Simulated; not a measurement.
# TiO2 (Baddeleyite): field gradients as cell or settings change, part 4 of 4

Aim: follow the field gradients at the nuclei of TiO2 (Baddeleyite) through further changes. The cell is a structure deposited in the COD. Its positions were relaxed in an earlier run. Planned: z stretched by +2 %, ions relaxed; z stretched by +3 %, ions relaxed; functional LDA at the relaxed positions; functional PBEsol at the relaxed positions.

DFT, PBE, plane-wave PAW, default files, scalar-relativistic, frozen cores, as far as a step names no other. Earlier steps stand in the parts before.

## 5. Functional PBEsol at the relaxed positions

File input.yaml:

```yaml
crystal:
  lattice:
    - [4.589, 0.0, 0.0]
    - [0.0, 4.849, 0.0]
    - [-0.7081993865, 0.0, 4.6827502206]
  atoms:
    - { symbol: Ti, position: [0.2789943995, 0.0465515612, 0.211222956] }
    - { symbol: Ti, position: [0.7210056005, 0.5465515612, 0.288777044] }
    - { symbol: Ti, position: [0.7210056005, 0.9534484388, 0.788777044] }
    - { symbol: Ti, position: [0.2789943995, 0.4534484388, 0.711222956] }
    - { symbol: O, position: [0.0855917885, 0.3732413161, 0.3028118077] }
    - { symbol: O, position: [0.9144082115, 0.8732413161, 0.1971881923] }
    - { symbol: O, position: [0.9144082115, 0.6267586839, 0.6971881923] }
    - { symbol: O, position: [0.0855917885, 0.1267586839, 0.8028118077] }
    - { symbol: O, position: [0.4338385078, 0.7639177051, 0.4895583137] }
    - { symbol: O, position: [0.5661614922, 0.2639177051, 0.0104416863] }
    - { symbol: O, position: [0.5661614922, 0.2360822949, 0.5104416863] }
    - { symbol: O, position: [0.4338385078, 0.7360822949, 0.9895583137] }
kpoints:
  mp_grid: { grid: [7, 6, 7] }
scf:
  occupations: { method: fermi_dirac, width: 0.02 }
hamiltonian:
  xc: pbesol
  pseudopotentials: { kind: paw, frozen_core: stored }
output:
  forces: true
  stress: true
  populations: true
  efg: { quadrupole_moments_barn: { Ti: 0.247, O: -0.02558 } }
```

Run with:

```
> dft run input.yaml --threads 4 --pin off --max-ram 8192MiB --backend cpu --events-out ev --progress --plain --runs-dir out
```

The log of the run:

```text
Warning: <dir> the record states the generating functional pbe (its physics header spells it `PBE`), which answers neither for hamiltonian.xc's functional nor for the pbesol family's, and the run keeps its frozen core as the file was made (hamiltonian.pseudopotentials.frozen_core says where one is remade) — results may be inconsistent (PPs are generated against a specific XC)
Warning: <dir> the record states the generating functional pbe (its physics header spells it `PBE`), which answers neither for hamiltonian.xc's functional nor for the pbesol family's, and the run keeps its frozen core as the file was made (hamiltonian.pseudopotentials.frozen_core says where one is remade) — results may be inconsistent (PPs are generated against a specific XC)
Warning: RAYON_NUM_THREADS=4 ignored (pool sized by the plan → 4); use --threads N
Engine: dft, x86_64-unknown-linux-gnu
Pseudopotentials: kind: paw
Pseudopotential: Ti, paw, valence charge 12, recommended cutoff 420 eV (normal), Ti.paw
Pseudopotential: O, paw, valence charge 6, recommended cutoff 420 eV (normal), O.paw
Functional definition: PBEsol
  exchange = pbesol_x
  correlation = pbesol_c
Crystal: 12 atoms, lattice volume = 104.201 Å³
Basis set: ecut = 420 eV, 2023 PW (Γ), exchange–correlation on 64×72×64 points (8 copies of the dense FFT grid, shifted against one another)
Bands: 60, of which v1, the nominal top of the filled ones, is band 48 counted from 1 (47 counted from 0)
Symmetry: 4 space group operations
Space group: P21/c (ITA 14), of the structure as read, at distance tolerance 4.7e-5 Å
k-points: 100 of 294
Non-local potential: Ti, projectors of the file, l = 0: 3, l = 1: 2, l = 2: 3, l = 3: 1
Non-local potential: O, projectors of the file, l = 0: 2, l = 1: 2, l = 2: 1
PAW form: soft (Blöchl's): semilocal exchange-correlation on the pseudo side does not see the compensation charge
PAW frozen core: Ti, as the file was generated: the input asks for it (`frozen_core: stored`)
PAW frozen core: O, as the file was generated: the input asks for it (`frozen_core: stored`)
PAW one-centre angular grid: Ti, 590 points (default); XC on 64 Gauss nodes
PAW one-centre angular grid: O, 110 points (default); XC on 64 Gauss nodes
Initial density: superposition of atomic densities (neutral atoms: chi_scale 0, normalization atom), corrected by the library's trained network
Initial wavefunctions: pseudopotential atomic-orbital guess
Functional: x = pbesol(κ = 0.804, μ = 0.12345679012345678), c = pbesol(β = 0.046)
SCF iter   1: F=—  HF=-14398.604787 eV  |F-HF|=—  |Δ(HF+E_count)|=         —  Δρ=2.44e-2  dr2=5.00e-1  ethr=1.77e-3  ⟨swp⟩=5.6  Hψ=22673  notcnv=0  defer=1
preconditioner: auto → Resta (q_TF=auto, 2.691 Å⁻¹)  ε∞=4.9  [insulator: Δε(μ)=2.160 eV  Ē_g=17.365 eV  σ=0.020 eV  W_gap=1.00  n_scr=30 (ndim 8)  ℏωp=34.1 eV  f_vac=0.000  D(μ)=0.00/eV (n_scr^D=0)  ε∞_Penn≈4.9]
SCF iter   2: F=—  HF=-14398.507686 eV  |F-HF|=—  |Δ(HF+E_count)|=   9.71e-2  Δρ=6.42e-3  dr2=3.61e-2  ethr=5.21e-4  ⟨swp⟩=3.0  Hψ=10626  notcnv=0  defer=619
SCF iter   3: F=—  HF=-14398.502463 eV  |F-HF|=—  |Δ(HF+E_count)|=   5.22e-3  Δρ=1.53e-3  dr2=1.10e-3  ethr=3.76e-5  ⟨swp⟩=2.0  Hψ=8554  notcnv=0  defer=619
SCF iter   4: F=—  HF=-14398.502665 eV  |F-HF|=—  |Δ(HF+E_count)|=   2.01e-4  Δρ=2.01e-4  dr2=3.17e-5  ethr=1.15e-6  ⟨swp⟩=2.1  Hψ=8092  notcnv=0  defer=619
SCF iter   5: F=—  HF=-14398.502646 eV  |F-HF|=—  |Δ(HF+E_count)|=   1.86e-5  Δρ=6.02e-5  dr2=4.75e-6  ethr=3.31e-8  ⟨swp⟩=2.0  Hψ=8324  notcnv=0  defer=619
SCF iter   6: F=—  HF=-14398.502647 eV  |F-HF|=—  |Δ(HF+E_count)|=   9.94e-7  Δρ=1.44e-5  dr2=1.42e-7  ethr=4.94e-9  ⟨swp⟩=2.0  Hψ=7768  notcnv=0  defer=619
SCF iter   7: F=-14398.502647 eV  HF=-14398.502647 eV  |F-HF|=6.12e-9  |Δ(HF+E_count)|=   3.96e-8  Δρ=3.90e-6  dr2=1.67e-8  ethr=1.04e-10  ⟨swp⟩=9.0  Hψ=23576  notcnv=0
SCF 1 converged in 7 iterations: F = -14398.502647 eV  dr2 = 1.67e-8
SCF converged after 7 iterations
Free energy (F): -14398.502647 eV
Harris-Foulkes:  -14398.502647 eV  (|F-HF|=6.12e-9)
Internal energy: -14398.502647 eV  (E = F + TS)
E sigma→0 (E₀):  -14398.502647 eV
Fermi energy:    13.131227 eV
--- Per-component energies (eV) ---
  E_band       = -497.693714
  E_kinetic    = 2516.108211
  E_local      = -5123.274995  (includes V_loc(G=0)·N_el)
  E_nonlocal   = 393.925707
  E_hartree    = 1961.107770
  E_xc         = -982.518480
  E_vxc        = -1251.429193  (∫ρ·V_xc dr)
  E_paw        = -5301.401337  (= ΣΔE_a)
  E_vpaw       = -955.264410  (= ΣTr[D̂ρ^β])
  E_aug_tail   = 0.020517  (compensation charges beyond the density's cutoff)
  E_ewald      = -7862.470039
  E_smearing   = -0.000000  (= −TS)
  E_closure    = -0.000000  (closes the sum)
  Σ components = -14398.502647   (vs F -14398.502647, Δ=0.00e0)
--- Forces (eV/Å), atoms counted from 1 ---
  atom   1  Ti     0.02424572     0.02507514    -0.03381886
  atom   2  Ti    -0.02424572     0.02507514     0.03381886
  atom   3  Ti    -0.02424572    -0.02507514     0.03381886
  atom   4  Ti     0.02424572    -0.02507514    -0.03381886
  atom   5  O     -0.02382621    -0.02512298     0.09049312
  atom   6  O      0.02382621    -0.02512298    -0.09049312
  atom   7  O      0.02382621     0.02512298    -0.09049312
  atom   8  O     -0.02382621     0.02512298     0.09049312
  atom   9  O      0.05118985    -0.00054146     0.00022458
  atom  10  O     -0.05118985    -0.00054146    -0.00022458
  atom  11  O     -0.05118985     0.00054146    -0.00022458
  atom  12  O      0.05118985     0.00054146     0.00022458
  max |Σ_I F_I| component: 1.39e-17 eV/Å
--- Stress (GPa, compression-positive) ---
       18.756820      -0.000000       0.343838
       -0.000000      18.789910      -0.000000
        0.343838      -0.000000      18.472069
  P = ⅓ Tr σ = 18.6729 GPa (186.729 kbar)
--- PAW observables at the nuclei: V_zz in 10²¹ V/m², potentials from the cell's mean, atoms counted from 1 ---
  atom   1  Ti V_zz =    +4.300598   η = 0.8078   by run symmetry: allowed   C_q = +25.6850 MHz
            electrostatic potential = -2530.393102 V   contact ρ = none
  atom   2  Ti V_zz =    +4.300598   η = 0.8078   by run symmetry: allowed   C_q = +25.6850 MHz
            electrostatic potential = -2530.393102 V   contact ρ = none
  atom   3  Ti V_zz =    +4.300598   η = 0.8078   by run symmetry: allowed   C_q = +25.6850 MHz
            electrostatic potential = -2530.393102 V   contact ρ = none
  atom   4  Ti V_zz =    +4.300598   η = 0.8078   by run symmetry: allowed   C_q = +25.6850 MHz
            electrostatic potential = -2530.393102 V   contact ρ = none
  atom   5  O  V_zz =    -2.735946   η = 0.8138   by run symmetry: allowed   C_q = +1.6922 MHz
            electrostatic potential = -627.556446 V   contact ρ = none
  atom   6  O  V_zz =    -2.735946   η = 0.8138   by run symmetry: allowed   C_q = +1.6922 MHz
            electrostatic potential = -627.556446 V   contact ρ = none
  atom   7  O  V_zz =    -2.735946   η = 0.8138   by run symmetry: allowed   C_q = +1.6922 MHz
            electrostatic potential = -627.556446 V   contact ρ = none
  atom   8  O  V_zz =    -2.735946   η = 0.8138   by run symmetry: allowed   C_q = +1.6922 MHz
            electrostatic potential = -627.556446 V   contact ρ = none
  atom   9  O  V_zz =    -1.698236   η = 0.5883   by run symmetry: allowed   C_q = +1.0504 MHz
            electrostatic potential = -627.210403 V   contact ρ = none
  atom  10  O  V_zz =    -1.698236   η = 0.5883   by run symmetry: allowed   C_q = +1.0504 MHz
            electrostatic potential = -627.210403 V   contact ρ = none
  atom  11  O  V_zz =    -1.698236   η = 0.5883   by run symmetry: allowed   C_q = +1.0504 MHz
            electrostatic potential = -627.210403 V   contact ρ = none
  atom  12  O  V_zz =    -1.698236   η = 0.5883   by run symmetry: allowed   C_q = +1.0504 MHz
            electrostatic potential = -627.210403 V   contact ρ = none
--- Band table (eV; the first three rows and the last of 100) ---
  k-point 0: bands = ["-44.1410", "-44.0848", "-44.0754", "-44.0721", "-20.8374", "-20.7852", "-20.7689", "-20.5813", "-20.5805", "-20.5198", "-20.4842", "-20.4471", "-20.4310", "-20.4255", "-20.3730", "-20.3125", "-7.1148", "-5.2887", "-4.9538", "-4.7295", "-4.4892", "-4.4634", "-4.4375", "-4.3735", "5.6261", "5.8647", "6.3991", "6.5309", "6.7307", "6.8664", "7.7058", "7.9995", "8.1431", "8.4175", "8.4228", "9.0848", "9.2787", "9.6960", "9.8004", "9.8706", "9.9479", "10.4431", "10.8361", "10.9058", "11.1038", "11.6780", "11.7995", "11.9615", "14.4855", "14.7675", "15.0160", "15.2069", "15.3931", "16.0522", "16.1527", "16.1563", "16.1933", "16.9339", "17.0225", "17.1218"]
  k-point 1: bands = ["-44.1379", "-44.0859", "-44.0756", "-44.0739", "-20.8258", "-20.7772", "-20.7507", "-20.6153", "-20.5480", "-20.5446", "-20.4800", "-20.4599", "-20.4209", "-20.4194", "-20.3758", "-20.3340", "-7.0223", "-5.2579", "-5.0986", "-4.7385", "-4.4863", "-4.4631", "-4.4572", "-4.3552", "5.7234", "5.8551", "6.5918", "6.6705", "6.7200", "6.9293", "7.6495", "8.0122", "8.0991", "8.1875", "8.6939", "8.9535", "9.3163", "9.4993", "9.8145", "9.9081", "10.1236", "10.5062", "10.6357", "10.7048", "10.8869", "11.6880", "11.7667", "11.9012", "14.5952", "14.7555", "15.0005", "15.1810", "15.4547", "16.0429", "16.1367", "16.1599", "16.2725", "16.7634", "17.0048", "17.0989"]
  k-point 2: bands = ["-44.1291", "-44.0914", "-44.0766", "-44.0761", "-20.7920", "-20.7560", "-20.7059", "-20.6409", "-20.6037", "-20.5162", "-20.4838", "-20.4646", "-20.4161", "-20.4138", "-20.3866", "-20.3833", "-6.7589", "-5.4501", "-5.1707", "-4.7928", "-4.5057", "-4.4996", "-4.4244", "-4.3400", "5.8696", "5.9650", "6.6816", "6.8767", "7.1139", "7.2731", "7.4790", "7.9197", "7.9869", "8.2440", "8.8636", "8.8672", "8.9277", "9.5739", "9.7406", "9.7547", "10.1730", "10.2683", "10.4511", "10.4796", "10.6040", "11.6610", "11.7113", "11.7999", "14.6929", "14.8596", "14.9552", "15.0528", "15.6524", "15.9897", "16.1519", "16.1565", "16.3811", "16.5631", "17.0468", "17.0954"]
  k-point 99: bands = ["-44.1066", "-44.1066", "-44.0799", "-44.0799", "-20.7804", "-20.7804", "-20.7057", "-20.7057", "-20.5559", "-20.5559", "-20.4721", "-20.4721", "-20.4096", "-20.4096", "-20.3691", "-20.3691", "-5.8828", "-5.8828", "-4.9627", "-4.9627", "-4.7886", "-4.7886", "-4.3624", "-4.3624", "6.3121", "6.3121", "6.6769", "6.6769", "7.2339", "7.2339", "7.4985", "7.4985", "8.4058", "8.4058", "8.6521", "8.6521", "9.2435", "9.2435", "9.8212", "9.8212", "10.3581", "10.3581", "10.5523", "10.5523", "10.8492", "10.8492", "11.1596", "11.1596", "14.9871", "14.9871", "15.1899", "15.1899", "15.7186", "15.7186", "15.9404", "15.9404", "16.1859", "16.1859", "17.0738", "17.0738"]
--- Löwdin populations: 12 sites ---
  site symbol       q [e]
     0     Ti     10.7382
     1     Ti     10.7382
     2     Ti     10.7382
     3     Ti     10.7382
     4      O      6.5730
     5      O      6.5730
     6      O      6.5730
     7      O      6.5730
     8      O      6.6064
     9      O      6.6064
    10      O      6.6064
    11      O      6.6064
  spilling = 0.003437 (of n_electrons = 96.000000)
```

It took 6.4 s on 4 threads of Intel Xeon 6975P-C (Granite Rapids), shared host; peak memory 0.83 GiB.

State: gap on the mesh 2.36 eV, largest force 0.097 eV/Å, pressure 18.7 GPa.

Against step 2 (V_zz in 10²¹ V/m²):

| site | atoms | V_zz, changed cell | V_zz, PBEsol, rigid cores | η, changed cell | η, PBEsol, rigid cores |
| --- | --- | --- | --- | --- | --- |
| Ti | 1, 2, 3, … | 3.90 | 4.30 | 0.91 | 0.81 |
| O5 | 5, 6, 7, … | -2.76 | -2.74 | 0.79 | 0.81 |
| O9 | 9, 10, 11, … | -1.49 | -1.70 | 0.74 | 0.59 |

The sizes of the gradients above 0.15 moved by 10 % in the median, 14 % at the site that moves most (small gradients counted from 0.15; O9, -1.49 to -1.70). The two runs have different cells, so this isn't the effect of the setting alone. With rigid cores the core electrons don't respond to the crystal's field.

## 6. From gradients to spectra (values of step 5)


¹⁷O (I = 5/2, Q = -25.58 mb) at 7.05 T, Larmor frequency 40.7 MHz. Second-order quadrupolar shifts of the central transition; chemical shifts are not computed, so all sites share one zero.

| site | count | C_Q (MHz) | η | ν_Q (MHz) | δ_QIS (ppm) |
| --- | --- | --- | --- | --- | --- |
| O5 | 4 | 1.69 | 0.81 | 0.254 | -12.7 |
| O9 | 4 | 1.05 | 0.59 | 0.158 | -4.5 |

¹⁷O central transition, under fast magic-angle spinning:

kHz, intensity and a bar:
```
     -1.2          0 
     -1.1          3 #
     -1.1          7 ##
     -1.0          9 ###
     -0.9         10 ###
     -0.8         11 ###
     -0.8         12 ####
     -0.7         15 #####
     -0.6         39 ############
     -0.5         39 ############
     -0.5         36 ###########
     -0.4         34 ##########
     -0.3         48 ##############
     -0.2         83 #########################
     -0.2        100 ##############################
     -0.1         76 #######################
      0.0         39 ############
      0.1          1
```

## 7. Outcome

What follows sums up all 4 parts.

| quantity | value |
| --- | --- |
| state (step 1) | gap on the mesh 1.24 eV, largest force 5.965 eV/Å, pressure 33.6 GPa |
| V_zz by site, step 1 (10²¹ V/m²) | Ti 8.40, O5 4.01, O9 2.93 |
| largest C_Q in size, step 1 | 50.2 MHz, ⁴⁹Ti at Ti |
| step 3 (z stretched by +3 %, ions relaxed) against step 2 | 4 % in the median, 6 % at the site that moves most (small gradients counted from 0.15; Ti, 3.90 to 3.67) |

What this shows: The largest gradient sits at Ti (7 O at 1.82–2.27 Å). For step 5: at 7.05 T the ¹⁷O line of the largest coupling listed spans about 1.2 kHz under magic-angle spinning and 3.8 kHz static, from the quadrupolar part alone (no shift anisotropy). At this cell the PBE pressure is 34 GPa, so with PBE the cell would grow if it were relaxed. The database positions are far from the calculated equilibrium, so these values describe the entry as written and may be far from the real compound's.

These are semilocal Kohn-Sham gaps, which aren't the measured quantity. Such gaps usually fall short of the measured ones.
